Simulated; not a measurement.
# CrCuO4 (Cmcm): from the listed cell to zero pressure, part 4 of 4

Where does the pressure of CrCuO4 (Cmcm) vanish?

DFT r²SCAN, scalar-relativistic, plane waves, PAW. Earlier steps stand in the parts before. The runs add the D3(BJ) dispersion term to the functional named.

## Step 5: Next volume, run 4

File input.yaml:

```yaml
crystal:
  lattice:
    - [2.6910936747, -4.3718861511, 0.0]
    - [2.6910936747, 4.3718861511, 0.0]
    - [0.0, 0.0, 5.8350012879]
  atoms:
    - { symbol: Cr, position: [0.63295562, 0.36704438, 0.25] }
    - { symbol: Cr, position: [0.36704438, 0.63295562, 0.75] }
    - { symbol: Cu, position: [0.0, 0.0, 0.5], spin: 0.75 }
    - { symbol: Cu, position: [0.0, 0.0, 0.0], spin: 0.75 }
    - { symbol: O, position: [0.7404231418, 0.7834348181, 0.75] }
    - { symbol: O, position: [0.2595768582, 0.2165651819, 0.25] }
    - { symbol: O, position: [0.7834348181, 0.7404231418, 0.25] }
    - { symbol: O, position: [0.2165651819, 0.2595768582, 0.75] }
    - { symbol: O, position: [0.2621762761, 0.7378237239, 0.9698962855] }
    - { symbol: O, position: [0.7378237239, 0.2621762761, 0.4698962855] }
    - { symbol: O, position: [0.2621762761, 0.7378237239, 0.5301037145] }
    - { symbol: O, position: [0.7378237239, 0.2621762761, 0.0301037145] }
basis:
  ecutwfc: 500
  ecutrho_ratio: 4
kpoints:
  mp_grid: { grid: [6, 6, 4] }
hamiltonian:
  xc: r2scan
  dispersion: d3bj
scf:
  occupations: { method: gaussian, width: 0.05 }
output:
  forces: true
  stress: true
  eigenvalues: true
  populations: true
magnetization:
  spin_polarized: true
relax:
  f_tol: 0.01
  max_steps: 40
  cell: { stress_tol: 0.1, fix: [volume] }
```

Started as:

```console
> dft run input.yaml --threads 8 --pin off --max-ram 22528MiB --backend cpu --events-out ev --progress --plain --runs-dir out
```

What it wrote:

```text
Warning: the engine holds no damping parameters fitted to this dispersion correction and functional, so the run takes those fitted to r2scan beside the three-body term, which d3bj leaves out (hamiltonian.dispersion, under Limitations)
Warning: RAYON_NUM_THREADS=8 ignored (pool sized by the plan → 8); use --threads N
Engine: dft, x86_64-unknown-linux-gnu
Pseudopotentials: kind: paw
Pseudopotential: Cr, paw, valence charge 14, recommended cutoff 500 eV (meta_gga), Cr.paw
Pseudopotential: Cu, paw, valence charge 19, recommended cutoff 500 eV (meta_gga), Cu.paw
Pseudopotential: O, paw, valence charge 6, recommended cutoff 500 eV (meta_gga), O.paw
Functional definition: r2SCAN
  parameter k0 = 0.174
  parameter k1 = 0.065
  parameter a1 = 4.9479
  exchange = r2scan_x(k0 = k0, k1 = k1, a1 = a1)
  correlation = r2scan_c
Crystal: 12 atoms, lattice volume = 137.299 Å³
Basis set: ecut = 500 eV, 3495 PW (Γ), exchange–correlation on 160×160×180 points (64 copies of the dense FFT grid, shifted against one another)
Bands: 70, of which v1, the nominal top of the filled ones, is band 57 counted from 1 (56 counted from 0)
Symmetry: 8 space group operations
Space group: Cmcm (ITA 63), of the structure as read, at distance tolerance 5.2e-5 Å
Magnetic group: BNS 63.457 (UNI 555), of the structure as read, at distance tolerance 5.2e-5 Å
k-points: 39 of 144
Non-local potential: Cr, projectors of the file, l = 0: 3, l = 1: 2, l = 2: 3, l = 3: 1
Non-local potential: Cu, projectors of the file, l = 0: 3, l = 1: 2, l = 2: 3, l = 3: 1
Non-local potential: O, projectors of the file, l = 0: 2, l = 1: 2, l = 2: 1
PAW form: soft (Blöchl's): semilocal exchange-correlation on the pseudo side does not see the compensation charge
PAW frozen core: Cr, regenerated for the run's functional (the file was generated under x = pbe(κ = 0.804, μ = 0.2195149727645171), c = pbe(β = 0.06672455060314922))
PAW frozen core: Cu, regenerated for the run's functional (the file was generated under x = pbe(κ = 0.804, μ = 0.2195149727645171), c = pbe(β = 0.06672455060314922))
PAW frozen core: O, regenerated for the run's functional (the file was generated under x = pbe(κ = 0.804, μ = 0.2195149727645171), c = pbe(β = 0.06672455060314922))
PAW one-centre angular grid: Cr, 590 points (default); XC on 160 Gauss nodes
PAW one-centre angular grid: Cu, 590 points (default); XC on 160 Gauss nodes
PAW one-centre angular grid: O, 302 points (default); XC on 160 Gauss nodes
Initial density: superposition of atomic densities (chi_scale 0.1, normalization cell, long waves kept (reshape's long-wave potential 0.06 eV rms))
Starting moments: Σ|m| = 1.5 μB on 2 of 12 sites
Initial wavefunctions: pseudopotential atomic-orbital guess
Functional: x = r2scan, c = r2scan; τ floored in thin density (d = 2e-4 eV/Å³)
SCF iter   1: F=—  HF=-24575.005800 eV  |F-HF|=—  |Δ(HF+E_count)|=         —  Δρ=7.61e-2 (↑6.03e-2 ↓7.61e-2)  dr2=2.22e1  dr2_τ=3.72e-1  dr2_m=6.49e-1  M=1.269 μB ∫|m|=1.307 μB  β_m=0.30  ethr=3.10e-3  ⟨swp⟩=6.1  Hψ=19176  notcnv=0  defer=22
preconditioner: auto → Kerker (q_TF=auto, 2.645 Å⁻¹)  [metal: Δε(μ)=0.001 eV  Ē_g=11.255 eV  σ=0.050 eV  W_gap=0.02  n_scr=44 (ndim 8)  ℏωp=28.7 eV  f_vac=0.045  D(μ)=8.48/eV (n_scr^D=84)]
spin=Collinear: Kerker preconditioning applied to the charge; magnetization (m = ρ↑ − ρ↓) channel mixes plain (no charge-response kernel on spin).
SCF iter   2: F=—  HF=-24573.131388 eV  |F-HF|=—  |Δ(HF+E_count)|=    1.87e0  Δρ=3.12e-2 (↑2.44e-2 ↓3.12e-2)  dr2=2.28e0  dr2_τ=8.96e-2  dr2_m=1.48e-1  M=1.741 μB ∫|m|=1.797 μB  β_m=0.30  ethr=3.10e-3  ⟨swp⟩=3.0  Hψ=10617  notcnv=0  defer=603  κ⁻¹=1.0e0(r=1)
SCF iter   3: F=—  HF=-24573.443023 eV  |F-HF|=—  |Δ(HF+E_count)|=   3.12e-1  Δρ=2.47e-2 (↑1.87e-2 ↓2.47e-2)  dr2=1.15e0  dr2_τ=1.93e-2  dr2_m=1.54e-1  M=1.989 μB ∫|m|=2.066 μB  β_m=1.00  ethr=2.00e-3  ⟨swp⟩=2.1  Hψ=7031  notcnv=0  defer=607  κ⁻¹=1.4e-2(r=2)
SCF iter   4: F=—  HF=-24573.762273 eV  |F-HF|=—  |Δ(HF+E_count)|=   3.19e-1  Δρ=1.17e-2 (↑9.72e-3 ↓1.17e-2)  dr2=3.55e-1  dr2_τ=9.37e-3  dr2_m=5.53e-3  M=2.000 μB ∫|m|=2.154 μB  β_m=1.00  ethr=1.00e-3  ⟨swp⟩=2.5  Hψ=9102  notcnv=0  defer=607  κ⁻¹=3.6e-3(r=3)
SCF iter   5: F=—  HF=-24573.952277 eV  |F-HF|=—  |Δ(HF+E_count)|=   1.90e-1  Δρ=7.12e-3 (↑4.68e-3 ↓7.12e-3)  dr2=1.26e-1  dr2_τ=1.33e-3  dr2_m=4.60e-3  M=2.000 μB ∫|m|=2.185 μB  β_m=1.00  ethr=3.11e-4  ⟨swp⟩=2.1  Hψ=7771  notcnv=0  defer=609  κ⁻¹=2.9e-3(r=4)
SCF iter   6: F=—  HF=-24574.017070 eV  |F-HF|=—  |Δ(HF+E_count)|=   6.48e-2  Δρ=4.26e-3 (↑3.24e-3 ↓4.26e-3)  dr2=5.81e-2  dr2_τ=6.59e-4  dr2_m=1.08e-3  M=2.000 μB ∫|m|=2.200 μB  β_m=1.00  ethr=1.11e-4  ⟨swp⟩=2.4  Hψ=8431  notcnv=0  defer=610  κ⁻¹=4.3e-5(r=5)
SCF iter   7: F=—  HF=-24574.045469 eV  |F-HF|=—  |Δ(HF+E_count)|=   2.84e-2  Δρ=2.93e-3 (↑1.96e-3 ↓2.93e-3)  dr2=2.48e-2  dr2_τ=4.21e-4  dr2_m=5.68e-4  M=2.000 μB ∫|m|=2.207 μB  β_m=1.20  ethr=5.10e-5  ⟨swp⟩=2.0  Hψ=8268  notcnv=0  defer=610
Mixer restart at iter 7: flushing history
spin-set hold released at iteration 7 (site moments contracting): the magnetisation degrees of freedom join the quasi-Newton model from the next iteration; the mixer history was flushed
SCF iter   8: F=—  HF=-24574.075945 eV  |F-HF|=—  |Δ(HF+E_count)|=   3.05e-2  Δρ=1.55e-3 (↑1.55e-3 ↓9.89e-4)  dr2=4.63e-3  dr2_τ=1.66e-4  dr2_m=4.07e-4  M=2.000 μB ∫|m|=2.221 μB  β_m=1.20  ethr=2.18e-5  ⟨swp⟩=2.1  Hψ=9621  notcnv=0  defer=610  κ⁻¹=1.0e0(r=1)
SCF iter   9: F=—  HF=-24574.085160 eV  |F-HF|=—  |Δ(HF+E_count)|=   9.21e-3  Δρ=8.89e-4 (↑8.89e-4 ↓7.09e-4)  dr2=2.39e-3  dr2_τ=3.24e-5  dr2_m=5.77e-5  M=2.000 μB ∫|m|=2.228 μB  β_m=1.20  ethr=4.06e-6  ⟨swp⟩=2.1  Hψ=6895  notcnv=0  defer=610  κ⁻¹=1.8e-2(r=2)
SCF iter  10: F=—  HF=-24574.100326 eV  |F-HF|=—  |Δ(HF+E_count)|=   1.52e-2  Δρ=5.03e-4 (↑5.03e-4 ↓4.73e-4)  dr2=1.40e-3  dr2_τ=1.14e-5  dr2_m=4.08e-6  M=2.000 μB ∫|m|=2.241 μB  β_m=1.20  ethr=2.10e-6  ⟨swp⟩=2.0  Hψ=9497  notcnv=0  defer=610  κ⁻¹=5.4e-3(r=3)
SCF iter  11: F=—  HF=-24574.105412 eV  |F-HF|=—  |Δ(HF+E_count)|=   5.09e-3  Δρ=2.68e-4 (↑2.68e-4 ↓2.50e-4)  dr2=5.89e-4  dr2_τ=3.21e-6  dr2_m=3.21e-6  M=2.000 μB ∫|m|=2.256 μB  β_m=1.20  ethr=1.23e-6  ⟨swp⟩=2.1  Hψ=9535  notcnv=0  defer=610  κ⁻¹=3.8e-3(r=4)
SCF iter  12: F=—  HF=-24574.104162 eV  |F-HF|=—  |Δ(HF+E_count)|=   1.25e-3  Δρ=2.76e-4 (↑2.76e-4 ↓2.44e-4)  dr2=1.94e-4  dr2_τ=2.79e-6  dr2_m=2.02e-6  M=2.000 μB ∫|m|=2.268 μB  β_m=1.20  ethr=5.17e-7  ⟨swp⟩=2.0  Hψ=9486  notcnv=0  defer=610  κ⁻¹=1.1e-3(r=5)
SCF iter  13: F=—  HF=-24574.105140 eV  |F-HF|=—  |Δ(HF+E_count)|=   9.78e-4  Δρ=1.79e-4 (↑1.69e-4 ↓1.79e-4)  dr2=1.09e-4  dr2_τ=9.43e-7  dr2_m=1.98e-7  M=2.000 μB ∫|m|=2.268 μB  β_m=1.20  ethr=1.70e-7  ⟨swp⟩=2.0  Hψ=9353  notcnv=0  defer=610  κ⁻¹=3.3e-4(r=6)
SCF iter  14: F=—  HF=-24574.105514 eV  |F-HF|=—  |Δ(HF+E_count)|=   3.74e-4  Δρ=1.28e-4 (↑1.28e-4 ↓1.13e-4)  dr2=4.19e-5  dr2_τ=2.59e-7  dr2_m=2.67e-7  M=2.000 μB ∫|m|=2.270 μB  β_m=1.20  ethr=9.55e-8  ⟨swp⟩=2.0  Hψ=9353  notcnv=0  defer=610  κ⁻¹=3.3e-5(r=7)
SCF iter  15: F=—  HF=-24574.105625 eV  |F-HF|=—  |Δ(HF+E_count)|=   1.11e-4  Δρ=4.61e-5 (↑4.61e-5 ↓4.38e-5)  dr2=5.46e-6  dr2_τ=6.57e-8  dr2_m=2.22e-8  M=2.000 μB ∫|m|=2.270 μB  β_m=1.20  ethr=3.68e-8  ⟨swp⟩=2.1  Hψ=8312  notcnv=0  defer=610  κ⁻¹=2.7e-5(r=8)
SCF iter  16: F=—  HF=-24574.105646 eV  |F-HF|=—  |Δ(HF+E_count)|=   2.10e-5  Δρ=3.83e-5 (↑1.98e-5 ↓3.83e-5)  dr2=3.28e-6  dr2_τ=1.12e-8  dr2_m=1.46e-7  M=2.000 μB ∫|m|=2.269 μB  β_m=1.20  ethr=4.79e-9  ⟨swp⟩=2.0  Hψ=9304  notcnv=0  defer=610  κ⁻¹=5.3e-5(r=8)
SCF iter  17: F=—  HF=-24574.105644 eV  |F-HF|=—  |Δ(HF+E_count)|=   2.32e-6  Δρ=2.45e-5 (↑1.68e-5 ↓2.45e-5)  dr2=1.64e-6  dr2_τ=1.18e-8  dr2_m=6.33e-8  M=2.000 μB ∫|m|=2.269 μB  β_m=1.20  ethr=2.88e-9  ⟨swp⟩=1.0  Hψ=4851  notcnv=0  defer=610  κ⁻¹=2.2e-5(r=8)
SCF iter  18: F=—  HF=-24574.105652 eV  |F-HF|=—  |Δ(HF+E_count)|=   8.74e-6  Δρ=8.89e-6 (↑8.89e-6 ↓7.52e-6)  dr2=3.13e-7  dr2_τ=1.79e-9  dr2_m=1.23e-8  M=2.000 μB ∫|m|=2.268 μB  β_m=1.20  ethr=1.44e-9  ⟨swp⟩=2.4  Hψ=9342  notcnv=0  defer=610  κ⁻¹=4.1e-6(r=8)
SCF iter  19: F=—  HF=-24574.105652 eV  |F-HF|=—  |Δ(HF+E_count)|=   2.63e-7  Δρ=9.83e-6 (↑6.92e-6 ↓9.83e-6)  dr2=1.36e-7  dr2_τ=1.01e-9  dr2_m=5.31e-9  M=2.000 μB ∫|m|=2.268 μB  β_m=1.20  ethr=2.74e-10  ⟨swp⟩=2.0  Hψ=9140  notcnv=0  defer=610  κ⁻¹=8.8e-6(r=8)
SCF iter  20: F=—  HF=-24574.105652 eV  |F-HF|=—  |Δ(HF+E_count)|=   3.88e-7  Δρ=3.59e-6 (↑2.51e-6 ↓3.59e-6)  dr2=2.24e-8  dr2_τ=4.13e-10  dr2_m=1.30e-9  M=2.000 μB ∫|m|=2.267 μB  β_m=1.20  ethr=8.77e-11  ⟨swp⟩=10.1  Hψ=21102  notcnv=0  κ⁻¹=1.1e-4(r=8)
SCF iter  21: F=-24574.105653 eV  HF=-24574.105653 eV  |F-HF|=1.08e-7  |Δ(HF+E_count)|=   8.08e-8  Δρ=2.40e-6 (↑1.63e-6 ↓2.40e-6)  dr2=8.99e-9  dr2_τ=1.80e-10  dr2_m=7.85e-10  M=2.000 μB ∫|m|=2.267 μB  ethr=1.97e-11  ⟨swp⟩=3.0  Hψ=13804  notcnv=0
SCF 1 converged in 21 iterations: F = -24574.105653 eV  dr2 = 8.99e-9
relax step   1: F+E_penalty+E_count = -24574.10565265 eV  Δ(F+E_penalty+E_count) = +0.000e0 eV  max|allowed force component| = 4.509e-1 eV/Å  Δτ_max = 0.0000 Å  P = +2.297 GPa  Ω = 137.299 Å³  fix = [volume]  reactions: volume +2.297 GPa  (21 SCF iters, dr2 threshold 1.00e-7 eV, accepted)
[... 16 lines left out ...]
relax step   2: F+E_penalty+E_count = -24574.11971541 eV  Δ(F+E_penalty+E_count) = -1.406e-2 eV  max|allowed force component| = 2.033e-1 eV/Å  Δτ_max = 0.0102 Å  P = +1.086 GPa  Ω = 137.299 Å³  energy of the carried Pulay correction = -8.560e-17 eV  fix = [volume]  reactions: volume +1.086 GPa  (8 SCF iters, dr2 threshold 1.20e-6 eV, accepted)
[... 12 lines left out ...]
relax step   3: F+E_penalty+E_count = -24574.12371325 eV  Δ(F+E_penalty+E_count) = -3.998e-3 eV  max|allowed force component| = 2.350e-2 eV/Å  Δτ_max = 0.0060 Å  P = +0.137 GPa  Ω = 137.299 Å³  energy of the carried Pulay correction = +4.280e-17 eV  fix = [volume]  reactions: volume +0.137 GPa  (7 SCF iters, dr2 threshold 1.20e-6 eV, accepted)
[... 13 lines left out ...]
relax step   4: F+E_penalty+E_count = -24574.12407059 eV  Δ(F+E_penalty+E_count) = -3.573e-4 eV  max|allowed force component| = 2.182e-2 eV/Å  Δτ_max = 0.0031 Å  P = +0.042 GPa  Ω = 137.299 Å³  energy of the carried Pulay correction = +4.280e-17 eV  fix = [volume]  reactions: volume +0.042 GPa  (8 SCF iters, dr2 threshold 9.24e-8 eV, accepted)
[... 12 lines left out ...]
relax step   5: F+E_penalty+E_count = -24574.12414062 eV  Δ(F+E_penalty+E_count) = -7.003e-5 eV  max|allowed force component| = 5.514e-3 eV/Å  Δτ_max = 0.0016 Å  P = +0.034 GPa  Ω = 137.299 Å³  energy of the carried Pulay correction = +8.560e-17 eV  fix = [volume]  reactions: volume +0.034 GPa  (8 SCF iters, dr2 threshold 2.97e-8 eV, accepted)
[... 12 lines left out ...]
relax step   6: F+E_penalty+E_count = -24574.12414381 eV  Δ(F+E_penalty+E_count) = -3.195e-6 eV  max|allowed force component| = 5.590e-3 eV/Å  Δτ_max = 0.0000 Å  P = +0.033 GPa  Ω = 137.299 Å³  fix = [volume]  reactions: volume +0.033 GPa  stress off target by 3.23e-3 GPa on what of the cell is left free  SCF on the basis re-selected at this cell (its energy is not comparable with the rows above)  (7 SCF iters)
basis re-selected at this cell: Δ(F+E_penalty+E_count) = -3.195e-6 eV, ΔP = -0.001 GPa vs the last step (what re-selecting the basis moved, of the pressure what is left beyond the Pulay correction that the steps carried, after the strain that the cell walked since its last selection, with what the two solves' SCF thresholds leave and, on support functions, any second-order correction that the steps lacked; it is no measure of the basis error at this ecutwfc). This SCF's stress stands 3.23e-3 GPa from its target on what of the cell is left free (relax.cell.stress_tol is 1.00e-1 GPa) and its largest allowed force component is 5.59e-3 eV/Å (relax.f_tol is 1.00e-2 eV/Å): within both
SCF converged after 7 iterations
Stability not checked: this state was not tested for a lower state beside it, because the mixer in use, unlike msr1, does not test its closes by its own steps (another_mixer; see scf.mixing.algorithm and scf.lower_state_search)
Magnetization: 2.0000 μB (58.0000 up, 56.0000 down)
Absolute magnetization: 2.2713 μB (∫|ρ↑−ρ↓|, with the PAW one-centre terms)
Spin contamination: 0.0132 ħ² per cell (⟨S²⟩ above its minimum at these occupations)
Per-site moments (μB) at R_I (Å): [(-0.020884322187333135, 0.6549712042221033), (-0.020884322187333056, 0.6549712042221031), (0.6820596355555444, 0.8071649276673334), (0.6820596355555445, 0.8071649276673334), (0.1120406090663698, 0.7097032080744197), (0.11204060906636983, 0.7097032080744199), (0.11204060906636969, 0.7097032080744197), (0.11204060906636976, 0.7097032080744199), (0.039467769721018814, 0.6549712042221031), (0.03946776972101885, 0.6549712042221035), (0.03946776972101887, 0.6549712042221033), (0.039467769721018814, 0.6549712042221033)]
Free energy (F): -24574.124144 eV
Harris-Foulkes:  -24574.124144 eV  (|F-HF|=3.27e-11)
Internal energy: -24574.124144 eV  (E = F + TS)
E sigma→0 (E₀):  -24574.124144 eV
Fermi energy:    7.209127 eV
--- Per-component energies (eV) ---
  E_band       = -1947.577810
  E_kinetic    = 2669.070664
  E_local      = -18020.575810  (includes V_loc(G=0)·N_el)
  E_nonlocal   = 1317.129462
  E_hartree    = 7604.864135
  E_xc         = -1020.560147
  E_vxc        = -1482.654111  (∫ρ·V_xc dr)
  E_paw        = -7022.723809  (= ΣΔE_a)
  E_vpaw       = -1737.986520  (= ΣTr[D̂ρ^β])
  E_aug_tail   = 0.009102  (compensation charges beyond the density's cutoff)
  E_vtau       = 97.701406  (kinetic-family band-sum trace: ∫τ·v_τ [+ j·A + Jᵃ·Aᵃ] dr)
  E_ewald      = -10098.795206
  E_disp       = -1.140138  (pairwise vdW)
  E_core_change = -1.402398  (= ΣΔE_core)
  E_smearing   = -0.000000  (= −TS)
  E_closure    = 0.000000  (closes the sum)
  Σ components = -24574.124144   (vs F -24574.124144, Δ=0.00e0)
--- Forces (eV/Å), atoms counted from 1 ---
  atom   1  Cr     0.00000000     0.00559012    -0.00000000
  atom   2  Cr    -0.00000000    -0.00559012     0.00000000
  atom   3  Cu    -0.00000000     0.00000000     0.00000000
  atom   4  Cu    -0.00000000     0.00000000     0.00000000
  atom   5  O      0.00046035     0.00153509     0.00000000
  atom   6  O     -0.00046035    -0.00153509    -0.00000000
  atom   7  O      0.00046035    -0.00153509    -0.00000000
  atom   8  O     -0.00046035     0.00153509     0.00000000
  atom   9  O      0.00000000     0.00150721    -0.00157306
  atom  10  O     -0.00000000    -0.00150721    -0.00157306
  atom  11  O      0.00000000     0.00150721     0.00157306
  atom  12  O     -0.00000000    -0.00150721     0.00157306
  max |Σ_I F_I| component: 6.94e-18 eV/Å
--- Stress (GPa, compression-positive) ---
        0.035278       0.000000       0.000000
        0.000000       0.029597      -0.000000
        0.000000      -0.000000       0.033619
  P = ⅓ Tr σ = 0.0328 GPa (0.328 kbar)
--- Band table (eV; the first three rows and the last of 78) ---
  k-point 0 ↑: bands = ["-110.1716", "-110.1710", "-69.0642", "-69.0639", "-66.4537", "-66.4428", "-66.4146", "-66.4132", "-65.0208", "-65.0198", "-39.3946", "-39.3906", "-39.2834", "-39.2814", "-39.1605", "-39.1601", "-13.2896", "-12.5593", "-12.2471", "-12.1320", "-11.9479", "-11.8862", "-11.7451", "-11.4626", "0.0564", "0.2566", "0.7018", "0.7505", "0.9667", "1.2087", "1.2206", "1.5196", "1.7476", "1.7722", "2.0375", "2.0570", "2.2056", "2.2874", "2.5944", "3.5467", "3.5989", "3.6588", "3.7810", "3.9175", "4.1737", "4.3453", "4.3618", "4.3708", "4.3718", "4.3981", "4.4014", "4.7130", "5.1121", "5.1369", "5.2158", "5.8937", "5.9364", "6.2082", "8.2102", "8.9149", "9.0666", "9.1411", "10.2814", "10.5161", "10.6098", "10.6313", "10.7522", "11.2128", "12.6183", "17.1197"]
[... 3 lines left out ...]
--- Relaxed structure (5 steps of the walk, 5 accepted, 1 SCFs on fresh bases) ---
  F+E_penalty+E_count = -24574.12414381 eV   max|allowed force component| = 5.590e-3 eV/Å   (the final SCF, on the basis selected at the relaxed cell)
  cell:  # Å, volume = 137.2994 Å³
    - [2.7048731245620594, -4.343640743376774, -6.967815290185838e-34]
    - [2.7048731245620594, 4.343640743376774, 7.721299855932376e-34]
    - [8.168766945717625e-35, 9.802520334861149e-34, 5.843025997554062]
  atoms:
    - { symbol: Cr, position: [0.6324746795288206, 0.36752532047117936, 0.24999999999999994] }
    - { symbol: Cr, position: [0.36752532047117936, 0.6324746795288206, 0.7499999999999999] }
    - { symbol: Cu, position: [1.4981227091148547e-20, -1.5517159760400122e-21, 0.4999999999999999] }
    - { symbol: Cu, position: [1.4981227091148598e-20, -1.5517159760399648e-21, 7.742087497719768e-21] }
    - { symbol: O, position: [0.7417349351050675, 0.781091746160556, 0.7499999999999999] }
    - { symbol: O, position: [0.25826506489493234, 0.21890825383944384, 0.24999999999999994] }
    - { symbol: O, position: [0.781091746160556, 0.7417349351050675, 0.24999999999999994] }
    - { symbol: O, position: [0.21890825383944384, 0.25826506489493234, 0.7499999999999999] }
    - { symbol: O, position: [0.2616294194276822, 0.7383705805723177, 0.9714869076179319] }
    - { symbol: O, position: [0.7383705805723177, 0.2616294194276822, 0.4714869076179322] }
    - { symbol: O, position: [0.2616294194276822, 0.7383705805723177, 0.5285130923820677] }
    - { symbol: O, position: [0.7383705805723177, 0.2616294194276822, 0.02851309238206784] }
--- Löwdin populations: 12 sites ---
  site symbol       q [e]    m [muB]
     0     Cr     12.6218    -0.0335
     1     Cr     12.6218    -0.0335
     2     Cu     17.6778     0.6188
     3     Cu     17.6778     0.6188
     4      O      6.7386     0.1493
     5      O      6.7386     0.1493
     6      O      6.7386     0.1493
     7      O      6.7386     0.1493
     8      O      6.4689     0.0542
     9      O      6.4689     0.0542
    10      O      6.4689     0.0542
    11      O      6.4689     0.0542
  spilling = 0.005006 (of n_electrons = 114.000000)
```

Wall time 41 s (8 threads of Intel Xeon 6975P-C (Granite Rapids), shared host); peak memory 1.7 GiB.

Step by step:

| step | energy from step 1 (meV/atom) | largest force component (eV/Å) | pressure (GPa) | volume (Å³/atom) |
| --- | --- | --- | --- | --- |
| 1 | 0.0 | 0.451 | 2.30 | 11.442 |
| 2 | -1.2 | 0.203 | 1.09 | 11.442 |
| 3 | -1.5 | 0.024 | 0.14 | 11.442 |
| 4 | -1.5 | 0.022 | 0.04 | 11.442 |
| 5 | -1.5 | 0.006 | 0.03 | 11.442 |
| 6 | -1.5 | 0.006 | 0.03 | 11.442 |

Step 1 is the start. Step 6 repeats the geometry before it on a plane-wave basis chosen anew for the final cell, which leaves the energy as it was. The run keeps the 8 symmetry operations that it found, so it can't reach a distortion that breaks them.

Read off: volume 11.442 Å³/atom, pressure 0.03 GPa, gap on the mesh 0.53 eV, moments in the atoms' spheres Cu 0.68; O 0.11 μB.

## Step 6: The runs together

| run | functional | volume (Å³/atom) | pressure (GPa) | energy from the first of its functional (meV/atom) | k mesh |
| --- | --- | --- | --- | --- | --- |
| 1 | PBE | 11.867 | -0.19 | 0.0 | 4×4×4 |
| 2 | r2SCAN | 11.867 | -2.57 | 0.0 | 6×6×4 |
| 3 | r2SCAN | 11.664 | -1.41 | -2.5 | 6×6×4 |
| 4 | r2SCAN | 11.442 | 0.03 | -3.5 | 6×6×4 |

The functional changes along the chain: a cheaper one finds the volume first.

## Step 7: Summary of results

This closing draws on all 4 parts. Changes of volume or cell count from the first structure of part 1.

| quantity | value |
| --- | --- |
| volume | 11.442 Å³/atom |
| pressure | 0.03 GPa |
| conventional cell | a = 5.410 Å, b = 8.687 Å, c = 5.843 Å, α = 90.00°, β = 90.00°, γ = 90.00° |
| gap on the mesh | 0.53 eV |
| moments in the spheres | Cu 0.68; O 0.11 μB |

The volume went from 12.27 to 11.44 Å³/atom (-6.7 %), where 0.03 GPa is left. Only the order of the starting moments is followed; others weren't tried in this session.

These are semilocal Kohn-Sham gaps, which aren't the measured quantity. Such gaps usually fall short of the measured ones.
